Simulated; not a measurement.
**Ti5Re24: a trial structure relaxed**

Aim: relax Ti5Re24 from this start, structure listed in a database for this formula (I-43m, No. 217), and see where it ends.

Program: an electronic-structure code. Level of theory: DFT PBE, scalar-relativistic, plane waves, PAW. These are calculated values, not measurements.

### Step 1. The starting structure

The structure is cubic, space group I-43m (No. 217). Conventional cell: a = 9.617 Å, b = 9.617 Å, c = 9.617 Å, α = 90.00°, β = 90.00°, γ = 90.00°. Ti (site symmetry -43m) is surrounded by 12 Re at 3.00 Å and 4 Ti at 3.06 Å. Around Ti (site symmetry 3m) lie 15 Re at 2.71 to 3.22 Å and 1 Ti at 3.06 Å. Re (site symmetry m) has 11 Re at 2.56 to 2.90 Å and 1 Ti at 2.71 Å as nearest neighbours. Around Re (site symmetry m) lie 8 Re at 2.48 to 2.83 Å.

Structure file:

```cif
data_structure
_symmetry_space_group_name_H-M 'P 1'
_symmetry_Int_Tables_number 1
_cell_length_a 8.3285
_cell_length_b 8.3285
_cell_length_c 8.3285
_cell_angle_alpha 109.471
_cell_angle_beta 109.471
_cell_angle_gamma 109.471
_cell_volume 444.70
loop_
_atom_site_label
_atom_site_type_symbol
_atom_site_fract_x
_atom_site_fract_y
_atom_site_fract_z
_atom_site_occupancy
Ti1 Ti 0.00000 0.00000 0.00000 1
Ti2 Ti 0.00000 0.00000 0.63248 1
Ti3 Ti 0.63248 0.00000 0.00000 1
Ti4 Ti 0.00000 0.63248 0.00000 1
Ti5 Ti 0.36752 0.36752 0.36752 1
Re1 Re 0.31796 0.31796 0.71833 1
Re2 Re 0.40037 0.68204 0.00000 1
Re3 Re 0.68204 0.40037 0.00000 1
Re4 Re 0.59963 0.28167 0.59963 1
Re5 Re 0.40037 0.00000 0.68204 1
Re6 Re 0.00000 0.40037 0.68204 1
Re7 Re 0.28167 0.59963 0.59963 1
Re8 Re 0.71833 0.31796 0.31796 1
Re9 Re 0.31796 0.71833 0.31796 1
Re10 Re 0.68204 0.00000 0.40037 1
Re11 Re 0.00000 0.68204 0.40037 1
Re12 Re 0.59963 0.59963 0.28167 1
Re13 Re 0.80722 0.80722 0.18269 1
Re14 Re 0.37547 0.19278 0.00000 1
Re15 Re 0.19278 0.37547 0.00000 1
Re16 Re 0.62453 0.81731 0.62453 1
Re17 Re 0.37547 0.00000 0.19278 1
Re18 Re 0.00000 0.37547 0.19278 1
Re19 Re 0.81731 0.62453 0.62453 1
Re20 Re 0.18269 0.80722 0.80722 1
Re21 Re 0.80722 0.18269 0.80722 1
Re22 Re 0.19278 0.00000 0.37547 1
Re23 Re 0.00000 0.19278 0.37547 1
Re24 Re 0.62453 0.62453 0.81731 1
```

### Step 2. Quick check of gap, pressure and forces

input.yaml

```yaml
crystal:
  lattice:
    - [-4.8084377493, 4.8084377493, 4.8084377493]
    - [4.8084377493, -4.8084377493, 4.8084377493]
    - [4.8084377493, 4.8084377493, -4.8084377493]
  atoms:
    - { symbol: Ti, position: [0.0, 0.0, 0.0] }
    - { symbol: Ti, position: [0.0, 0.0, 0.63248314] }
    - { symbol: Ti, position: [0.63248314, 0.0, 0.0] }
    - { symbol: Ti, position: [0.0, 0.63248314, 0.0] }
    - { symbol: Ti, position: [0.36751686, 0.36751686, 0.36751686] }
    - { symbol: Re, position: [0.31795541, 0.31795541, 0.71833004] }
    - { symbol: Re, position: [0.40037463, 0.68204459, 0.0] }
    - { symbol: Re, position: [0.68204459, 0.40037463, 0.0] }
    - { symbol: Re, position: [0.59962537, 0.28166996, 0.59962537] }
    - { symbol: Re, position: [0.40037463, 0.0, 0.68204459] }
    - { symbol: Re, position: [0.0, 0.40037463, 0.68204459] }
    - { symbol: Re, position: [0.28166996, 0.59962537, 0.59962537] }
    - { symbol: Re, position: [0.71833004, 0.31795541, 0.31795541] }
    - { symbol: Re, position: [0.31795541, 0.71833004, 0.31795541] }
    - { symbol: Re, position: [0.68204459, 0.0, 0.40037463] }
    - { symbol: Re, position: [0.0, 0.68204459, 0.40037463] }
    - { symbol: Re, position: [0.59962537, 0.59962537, 0.28166996] }
    - { symbol: Re, position: [0.80721523, 0.80721523, 0.18268659] }
    - { symbol: Re, position: [0.37547136, 0.19278477, 0.0] }
    - { symbol: Re, position: [0.19278477, 0.37547136, 0.0] }
    - { symbol: Re, position: [0.62452864, 0.81731341, 0.62452864] }
    - { symbol: Re, position: [0.37547136, 0.0, 0.19278477] }
    - { symbol: Re, position: [0.0, 0.37547136, 0.19278477] }
    - { symbol: Re, position: [0.81731341, 0.62452864, 0.62452864] }
    - { symbol: Re, position: [0.18268659, 0.80721523, 0.80721523] }
    - { symbol: Re, position: [0.80721523, 0.18268659, 0.80721523] }
    - { symbol: Re, position: [0.19278477, 0.0, 0.37547136] }
    - { symbol: Re, position: [0.0, 0.19278477, 0.37547136] }
    - { symbol: Re, position: [0.62452864, 0.62452864, 0.81731341] }
basis:
  ecutwfc: 420
kpoints:
  mp_grid: { grid: [4, 4, 4] }
hamiltonian:
  xc: pbe
scf:
  occupations: { method: gaussian, width: 0.1 }
  lower_state_search: "off"
output:
  forces: true
  stress: true
  eigenvalues: true
```

Run with:

```bash
dft run input.yaml --threads 4 --pin off --max-ram 10240MiB --backend cpu --events-out ev --progress --plain --runs-dir out
```

Output, cut to the lines that bear on the results:

```text
[...]
SCF converged after 7 iterations
Free energy (F): -273338.644748 eV
[...]
E sigma→0 (E₀):  -273338.581072 eV
Entropy (-TS):   -0.127351 eV (-4.391 meV/atom)
Fermi energy:    21.880346 eV
[...]
--- Forces (eV/Å), atoms counted from 1 ---
  atom   1  Ti    -0.00000000    -0.00000000     0.00000000
  atom   2  Ti     0.02109732     0.02109732    -0.02109732
  atom   3  Ti    -0.02109732     0.02109732     0.02109732
  atom   4  Ti     0.02109732    -0.02109732     0.02109732
  atom   5  Ti    -0.02109732    -0.02109732    -0.02109732
  atom   6  Re     0.01286890     0.01286890    -0.04236698
  atom   7  Re    -0.01286890     0.01286890     0.04236698
  atom   8  Re     0.01286890    -0.01286890     0.04236698
[...]
--- Stress (GPa, compression-positive) ---
        2.789155      -0.000000      -0.000000
        0.000000       2.789155       0.000000
       -0.000000      -0.000000       2.789155
  P = ⅓ Tr σ = 2.7892 GPa (27.892 kbar)
--- Band table (eV; the first three rows and the last of 8) ---
[...]
```

Wall time 27 s (4 threads of Arm Neoverse V2, shared host); peak memory 2.5 GiB.

Read-out: pressure 2.8 GPa, largest force 0.05 eV/Å, gap on this mesh none (metal). The gap decides the next run's mesh: 6×6×6 points.

### Step 3. The relaxation

input.yaml, as its differences from that of step 2:

```diff
@@ -38,3 +38,3 @@
 kpoints:
-  mp_grid: { grid: [4, 4, 4] }
+  mp_grid: { grid: [6, 6, 6] }
 hamiltonian:
@@ -43,3 +43,2 @@
   occupations: { method: gaussian, width: 0.1 }
-  lower_state_search: "off"
 output:
@@ -48 +47,6 @@
   eigenvalues: true
+relax:
+  adjacent_minimum: "off"
+  f_tol: 0.01
+  max_steps: 80
+  cell: { stress_tol: 0.05 }
```

Run with:

```bash
dft run input.yaml --threads 4 --pin off --max-ram 10240MiB --backend cpu --events-out ev --progress --plain --runs-dir out
```

Output:

```text
Warning: RAYON_NUM_THREADS=4 ignored (pool sized by the plan → 4); use --threads N
Engine: dft, aarch64-unknown-linux-gnu
Pseudopotentials: kind: paw
Pseudopotential: Ti, paw, valence charge 12, recommended cutoff 420 eV (normal), Ti.paw
Pseudopotential: Re, paw, valence charge 15, recommended cutoff 420 eV (normal), Re.paw
Functional definition: PBE
  parameter kappa = 0.804
  parameter beta = 0.06672455060314922
  exchange = pbe_x(kappa = kappa, mu = beta*pi^2/3)
  correlation = pbe_c(beta = beta)
Crystal: 29 atoms, lattice volume = 444.705 Å³
Basis set: ecut = 420 eV, 8685 PW (Γ), exchange–correlation on 120×120×120 points (8 copies of the dense FFT grid, shifted against one another)
Bands: 252, of which v1, the nominal top of the filled ones, is band 210 counted from 1 (209 counted from 0)
Symmetry: 24 space group operations
Space group: I-43m (ITA 217), of the structure as read, at distance tolerance 7.6e-5 Å
k-points: 16 of 216 (time reversal used)
Non-local potential: Ti, projectors of the file, l = 0: 3, l = 1: 2, l = 2: 3, l = 3: 1
Non-local potential: Re, projectors of the file, l = 0: 3, l = 1: 2, l = 2: 2, l = 3: 1
PAW form: soft (Blöchl's): semilocal exchange-correlation on the pseudo side does not see the compensation charge
PAW one-centre angular grid: Ti, 590 points (default); XC on 64 Gauss nodes
PAW one-centre angular grid: Re, 590 points (default); XC on 64 Gauss nodes
Initial density: superposition of atomic densities (neutral atoms: chi_scale 0, normalization atom), corrected by the library's trained network
Initial wavefunctions: pseudopotential atomic-orbital guess
Functional: x = pbe(κ = 0.804, μ = 0.2195149727645171), c = pbe(β = 0.06672455060314922)
SCF iter   1: F=—  HF=-273338.722675 eV  |F-HF|=—  |Δ(HF+E_count)|=         —  Δρ=1.10e-2  dr2=1.45e0  ethr=1.77e-3  ⟨swp⟩=4.0  Hψ=12762  notcnv=0
preconditioner: auto → Kerker (q_TF=auto, 2.702 Å⁻¹)  [metal: Δε(μ)=0.009 eV  Ē_g=4.938 eV  σ=0.100 eV  W_gap=0.05  n_scr=140 (ndim 8)  ℏωp=24.1 eV  f_vac=0.000  D(μ)=27.55/eV (n_scr^D=320)]
SCF iter   2: F=—  HF=-273338.664029 eV  |F-HF|=—  |Δ(HF+E_count)|=   5.86e-2  Δρ=5.85e-3  dr2=4.39e-1  ethr=3.44e-4  ⟨swp⟩=1.1  Hψ=4641  notcnv=0  defer=25
SCF iter   3: F=—  HF=-273338.638899 eV  |F-HF|=—  |Δ(HF+E_count)|=   2.51e-2  Δρ=7.10e-4  dr2=3.02e-3  ethr=1.05e-4  ⟨swp⟩=2.0  Hψ=4194  notcnv=0  defer=25
SCF iter   4: F=—  HF=-273338.638448 eV  |F-HF|=—  |Δ(HF+E_count)|=   4.51e-4  Δρ=1.36e-4  dr2=3.69e-4  ethr=7.19e-7  ⟨swp⟩=2.1  Hψ=6572  notcnv=0  defer=25
SCF iter   5: F=—  HF=-273338.638424 eV  |F-HF|=—  |Δ(HF+E_count)|=   2.45e-5  Δρ=3.67e-5  dr2=1.07e-5  ethr=8.79e-8  ⟨swp⟩=2.0  Hψ=4526  notcnv=0  defer=25
SCF iter   6: F=—  HF=-273338.639693 eV  |F-HF|=—  |Δ(HF+E_count)|=   1.27e-3  Δρ=9.97e-6  dr2=7.77e-7  ethr=2.56e-9  ⟨swp⟩=2.0  Hψ=7028  notcnv=0  defer=237
SCF iter   7: F=-273338.639693 eV  HF=-273338.639693 eV  |F-HF|=1.78e-8  |Δ(HF+E_count)|=   1.24e-7  Δρ=2.41e-6  dr2=2.83e-8  ethr=2.38e-11  ⟨swp⟩=9.0  Hψ=15205  notcnv=0
SCF 1 converged in 7 iterations: F = -273338.639693 eV  dr2 = 2.83e-8
relax step   1: F+E_penalty+E_count = -273338.63969317 eV  Δ(F+E_penalty+E_count) = +0.000e0 eV  max|allowed force component| = 4.305e-2 eV/Å  Δτ_max = 0.0000 Å  P = +2.783 GPa  Ω = 444.705 Å³  (7 SCF iters, dr2 threshold 1.00e-7 eV, accepted)
[... 14 lines left out ...]
relax step   2: F+E_penalty+E_count = -273338.44514915 eV  Δ(F+E_penalty+E_count) = +1.945e-1 eV  max|allowed force component| = 8.917e-2 eV/Å  Δτ_max = 0.0041 Å  P = -6.681 GPa  Ω = 458.681 Å³  energy of the carried Pulay correction = -1.231e-2 eV  (6 SCF iters, dr2 threshold 2.90e-6 eV, rejected (line search))
[... 12 lines left out ...]
relax step   3: F+E_penalty+E_count = -273338.67007053 eV  Δ(F+E_penalty+E_count) = -3.038e-2 eV  max|allowed force component| = 9.282e-3 eV/Å  Δτ_max = 0.0051 Å  P = -0.103 GPa  Ω = 448.703 Å³  energy of the carried Pulay correction = -3.559e-3 eV  (8 SCF iters, accepted)
[... 12 lines left out ...]
relax step   4: F+E_penalty+E_count = -273338.67027489 eV  Δ(F+E_penalty+E_count) = -2.044e-4 eV  max|allowed force component| = 4.777e-3 eV/Å  Δτ_max = 0.0009 Å  P = -0.003 GPa  Ω = 448.564 Å³  energy of the carried Pulay correction = -3.436e-3 eV  (6 SCF iters, dr2 threshold 2.67e-8 eV, accepted)
[... 15 lines left out ...]
relax step   5: F+E_penalty+E_count = -273338.67374610 eV  Δ(F+E_penalty+E_count) = -3.471e-3 eV  max|allowed force component| = 4.787e-3 eV/Å  Δτ_max = 0.0000 Å  P = -0.004 GPa  Ω = 448.564 Å³  stress off target by 3.59e-3 GPa  SCF on the basis re-selected at this cell (its energy is not comparable with the rows above)  (8 SCF iters)
basis re-selected at this cell: Δ(F+E_penalty+E_count) = -3.471e-3 eV, ΔP = -0.001 GPa vs the last step (what re-selecting the basis moved, of the pressure what is left beyond the Pulay correction that the steps carried, after the strain that the cell walked since its last selection, with what the two solves' SCF thresholds leave and, on support functions, any second-order correction that the steps lacked; it is no measure of the basis error at this ecutwfc). This SCF's stress stands 3.59e-3 GPa from its target on what of the cell is left free (relax.cell.stress_tol is 5.00e-2 GPa) and its largest allowed force component is 4.79e-3 eV/Å (relax.f_tol is 1.00e-2 eV/Å): within both
SCF converged after 8 iterations
Free energy (F): -273338.673746 eV
Harris-Foulkes:  -273338.673746 eV  (|F-HF|=1.16e-10)
Internal energy: -273338.531443 eV  (E = F + TS)
E sigma→0 (E₀):  -273338.602594 eV
Entropy (-TS):   -0.142303 eV (-4.907 meV/atom)
Fermi energy:    21.660983 eV
--- Per-component energies (eV) ---
  E_band       = -2978.835191
  E_kinetic    = 14325.828146
  E_local      = -23818.798035  (includes V_loc(G=0)·N_el)
  E_nonlocal   = 1194.087449
  E_hartree    = 8757.935670
  E_xc         = -10180.756798
  E_vxc        = -7904.295457  (∫ρ·V_xc dr)
  E_paw        = -213048.987654  (= ΣΔE_a)
  E_vpaw       = -4291.527594  (= ΣTr[D̂ρ^β])
  E_aug_tail   = -0.001041  (compensation charges beyond the density's cutoff)
  E_ewald      = -50567.839181
  E_smearing   = -0.142303  (= −TS)
  E_closure    = 0.000000  (closes the sum)
  Σ components = -273338.673746   (vs F -273338.673746, Δ=0.00e0)
--- Forces (eV/Å), atoms counted from 1 ---
  atom   1  Ti    -0.00000000    -0.00000000     0.00000000
  atom   2  Ti     0.00076955     0.00076955    -0.00076955
  atom   3  Ti    -0.00076955     0.00076955     0.00076955
  atom   4  Ti     0.00076955    -0.00076955     0.00076955
  atom   5  Ti    -0.00076955    -0.00076955    -0.00076955
  atom   6  Re    -0.00062106    -0.00062106    -0.00010771
  atom   7  Re     0.00062106    -0.00062106     0.00010771
  atom   8  Re    -0.00062106     0.00062106     0.00010771
  atom   9  Re     0.00062106    -0.00010771     0.00062106
  atom  10  Re     0.00062106     0.00010771    -0.00062106
  atom  11  Re     0.00010771     0.00062106    -0.00062106
  atom  12  Re    -0.00010771     0.00062106     0.00062106
  atom  13  Re    -0.00010771    -0.00062106    -0.00062106
  atom  14  Re    -0.00062106    -0.00010771    -0.00062106
  atom  15  Re    -0.00062106     0.00010771     0.00062106
  atom  16  Re     0.00010771    -0.00062106     0.00062106
  atom  17  Re     0.00062106     0.00062106    -0.00010771
  atom  18  Re     0.00478727     0.00478727    -0.00046191
  atom  19  Re    -0.00478727     0.00478727     0.00046191
  atom  20  Re     0.00478727    -0.00478727     0.00046191
  atom  21  Re    -0.00478727    -0.00046191    -0.00478727
  atom  22  Re    -0.00478727     0.00046191     0.00478727
  atom  23  Re     0.00046191    -0.00478727     0.00478727
  atom  24  Re    -0.00046191    -0.00478727    -0.00478727
  atom  25  Re    -0.00046191     0.00478727     0.00478727
  atom  26  Re     0.00478727    -0.00046191     0.00478727
  atom  27  Re     0.00478727     0.00046191    -0.00478727
  atom  28  Re     0.00046191     0.00478727    -0.00478727
  atom  29  Re    -0.00478727    -0.00478727    -0.00046191
  max |Σ_I F_I| component: 4.60e-17 eV/Å
--- Stress (GPa, compression-positive) ---
       -0.003593      -0.000000      -0.000000
       -0.000000      -0.003593      -0.000000
       -0.000000      -0.000000      -0.003593
  P = ⅓ Tr σ = -0.0036 GPa (-0.036 kbar)
--- Band table (eV; the first three rows and the last of 16) ---
  k-point 0: bands = ["-58.4560", "-58.3921", "-58.3921", "-58.3921", "-58.3826", "-58.3826", "-58.3762", "-58.3762", "-58.3762", "-58.3536", "-58.3536", "-58.3536", "-58.3389", "-58.3345", "-58.3345", "-58.3345", "-58.3331", "-58.3331", "-58.3063", "-58.3063", "-58.3063", "-58.2791", "-58.2791", "-58.2791", "-35.6183", "-35.3987", "-35.3987", "-35.3987", "-35.3979", "-21.0105", "-20.8146", "-20.8146", "-20.8146", "-20.7618", "-20.7618", "-20.7541", "-20.7541", "-20.7541", "-20.6893", "-20.6893", "-20.6497", "-20.6497", "-20.6497", "-20.5876", "-20.5818", "-20.5818", "-20.5818", "-20.5356", "-20.5356", "-20.5356", "-20.5008", "-20.5008", "-20.4661", "-20.4661", "-20.4661", "-20.4107", "-20.4107", "-20.4107", "-20.3044", "-20.3044", "-20.2520", "-20.2474", "-20.2474", "-20.2474", "-20.1284", "-20.1284", "-20.1284", "-20.1251", "-20.1247", "-20.1247", "-20.1022", "-20.1022", "-20.1022", "-20.0864", "-20.0864", "-20.0864", "-20.0615", "-20.0615", "-20.0615", "-20.0534", "-20.0431", "-19.9974", "-19.9974", "-19.9974", "-19.9882", "-19.9882", "-19.9882", "-19.8522", "-19.8522", "-19.8522", "-19.8382", "-19.8382", "-19.8065", "-19.8065", "-19.8065", "-19.7578", "-19.7578", "-19.7578", "-19.7409", "-19.7409", "-19.7409", "-11.8631", "-11.8631", "-11.8631", "-11.6899", "-11.6703", "-11.6703", "-11.6703", "-11.6320", "-11.6320", "-11.6320", "-11.6318", "-11.6318", "-11.6318", "-11.6301", "-11.6301", "12.2082", "15.2878", "15.2878", "15.2878", "15.4277", "15.4277", "15.4277", "15.5640", "15.6933", "15.6933", "15.9141", "15.9141", "15.9141", "16.2393", "16.2393", "16.2626", "16.2626", "16.2626", "16.4950", "16.5829", "16.5829", "16.5829", "16.9224", "16.9224", "16.9224", "17.0259", "17.1281", "17.1281", "17.1281", "17.1696", "17.4786", "17.4786", "17.5066", "17.5066", "17.5066", "17.5175", "17.5175", "17.5175", "17.8699", "18.0606", "18.0606", "18.1888", "18.1888", "18.1888", "18.2199", "18.2199", "18.2199", "18.5782", "18.5782", "18.5782", "18.7254", "18.7254", "18.7254", "18.8445", "18.8445", "18.9313", "18.9313", "18.9313", "19.1704", "19.1704", "19.1704", "19.3693", "19.4482", "19.5471", "19.5471", "19.5471", "19.6762", "19.6762", "19.6762", "19.7570", "19.7570", "19.8713", "20.0436", "20.0436", "20.0436", "20.1665", "20.1665", "20.2988", "20.2988", "20.2988", "20.5109", "20.5109", "20.8357", "20.8357", "20.8357", "21.2698", "21.2698", "21.3339", "21.3339", "21.3339", "21.3811", "21.5533", "21.5533", "21.5533", "21.5886", "21.5886", "21.5886", "21.8459", "21.8459", "21.8459", "22.1074", "22.1074", "22.4155", "22.4155", "22.4155", "22.6302", "22.6302", "22.6302", "22.8403", "22.8403", "22.9831", "22.9831", "22.9831", "23.0528", "23.0528", "23.0528", "23.1616", "23.1616", "23.3965", "23.3965", "23.3965", "23.8099", "23.8099", "23.8099", "23.8455", "24.0554", "24.2978", "24.2978", "24.2978", "24.3474", "24.3474", "24.4035", "24.4035", "24.4035", "24.4151", "24.4151"]
[... 3 lines left out ...]
--- Relaxed structure (4 steps of the walk, 3 accepted, 1 SCFs on fresh bases) ---
  F+E_penalty+E_count = -273338.67374610 eV   max|allowed force component| = 4.787e-3 eV/Å   (the final SCF, on the basis selected at the relaxed cell)
  cell:  # Å, volume = 448.5641 Å³
    - [-4.822307004147687, 4.822307004147687, 4.822307004147687]
    - [4.822307004147687, -4.822307004147687, 4.822307004147687]
    - [4.822307004147687, 4.822307004147687, -4.822307004147687]
  atoms:
    - { symbol: Ti, position: [-6.074328958130707e-22, -1.0933792124635545e-21, -1.6036228449465193e-21] }
    - { symbol: Ti, position: [0.0, 0.0, 0.632985154450546] }
    - { symbol: Ti, position: [0.632985154450546, 0.0, 0.0] }
    - { symbol: Ti, position: [0.0, 0.632985154450546, 0.0] }
    - { symbol: Ti, position: [0.36701484554945396, 0.36701484554945396, 0.36701484554945396] }
    - { symbol: Re, position: [0.31785102439131424, 0.31785102439131424, 0.7184432181006681] }
    - { symbol: Re, position: [0.40059219370935395, 0.6821489756086858, 0.0] }
    - { symbol: Re, position: [0.6821489756086858, 0.40059219370935395, 0.0] }
    - { symbol: Re, position: [0.5994078062906462, 0.28155678189933186, 0.5994078062906462] }
    - { symbol: Re, position: [0.40059219370935395, 0.0, 0.6821489756086858] }
    - { symbol: Re, position: [0.0, 0.40059219370935395, 0.6821489756086858] }
    - { symbol: Re, position: [0.28155678189933186, 0.5994078062906462, 0.5994078062906462] }
    - { symbol: Re, position: [0.7184432181006681, 0.3178510243913142, 0.31785102439131424] }
    - { symbol: Re, position: [0.3178510243913142, 0.7184432181006681, 0.31785102439131424] }
    - { symbol: Re, position: [0.6821489756086858, 0.0, 0.40059219370935395] }
    - { symbol: Re, position: [0.0, 0.6821489756086858, 0.40059219370935395] }
    - { symbol: Re, position: [0.5994078062906462, 0.5994078062906462, 0.28155678189933186] }
    - { symbol: Re, position: [0.8071040715165843, 0.8071040715165843, 0.18271876793019995] }
    - { symbol: Re, position: [0.3756146964136156, 0.1928959284834157, 0.0] }
    - { symbol: Re, position: [0.1928959284834157, 0.3756146964136156, 0.0] }
    - { symbol: Re, position: [0.6243853035863844, 0.8172812320698002, 0.6243853035863843] }
    - { symbol: Re, position: [0.3756146964136156, 0.0, 0.1928959284834157] }
    - { symbol: Re, position: [0.0, 0.3756146964136156, 0.1928959284834157] }
    - { symbol: Re, position: [0.8172812320698002, 0.6243853035863844, 0.6243853035863843] }
    - { symbol: Re, position: [0.18271876793019992, 0.8071040715165841, 0.8071040715165843] }
    - { symbol: Re, position: [0.8071040715165841, 0.18271876793019992, 0.8071040715165843] }
    - { symbol: Re, position: [0.1928959284834157, 0.0, 0.3756146964136156] }
    - { symbol: Re, position: [0.0, 0.1928959284834157, 0.3756146964136156] }
    - { symbol: Re, position: [0.6243853035863843, 0.6243853035863843, 0.8172812320698001] }
```

It took 6.6 min on 4 threads of Arm Neoverse V2, shared host; peak memory 3.1 GiB.

The steps of the relaxation:

```csv
step,energy from step 1 (eV/cell),largest force component (eV/Å),pressure (GPa),volume (Å³)
1,0.0000,0.0430,2.78,444.71
2,0.1945,0.0892,-6.68,458.68
3,-0.0304,0.0093,-0.10,448.70
4,-0.0306,0.0048,0.00,448.56
5,-0.0341,0.0048,0.00,448.56
```

Step 1 is the start. Step 5 repeats the geometry before it on a plane-wave basis chosen anew for that cell, so its energy need not be comparable with the rows above. Step 2 was tried and not accepted.

|  | before | after | change |
| --- | --- | --- | --- |
| a (Å) | 8.328 | 8.352 | +0.3 % |
| b (Å) | 8.328 | 8.352 | +0.3 % |
| c (Å) | 8.328 | 8.352 | +0.3 % |
| volume (Å³/atom) | 15.33 | 15.47 | +0.9 % |
| shortest distance (Å) | 2.485 | 2.492 | +0.3 % |
| space group (0.01 Å) | I-43m | I-43m | same |

Forces and stress were held to the start's 24 operations: a distortion of lower symmetry was not tested.

[end of part 1 of 2]
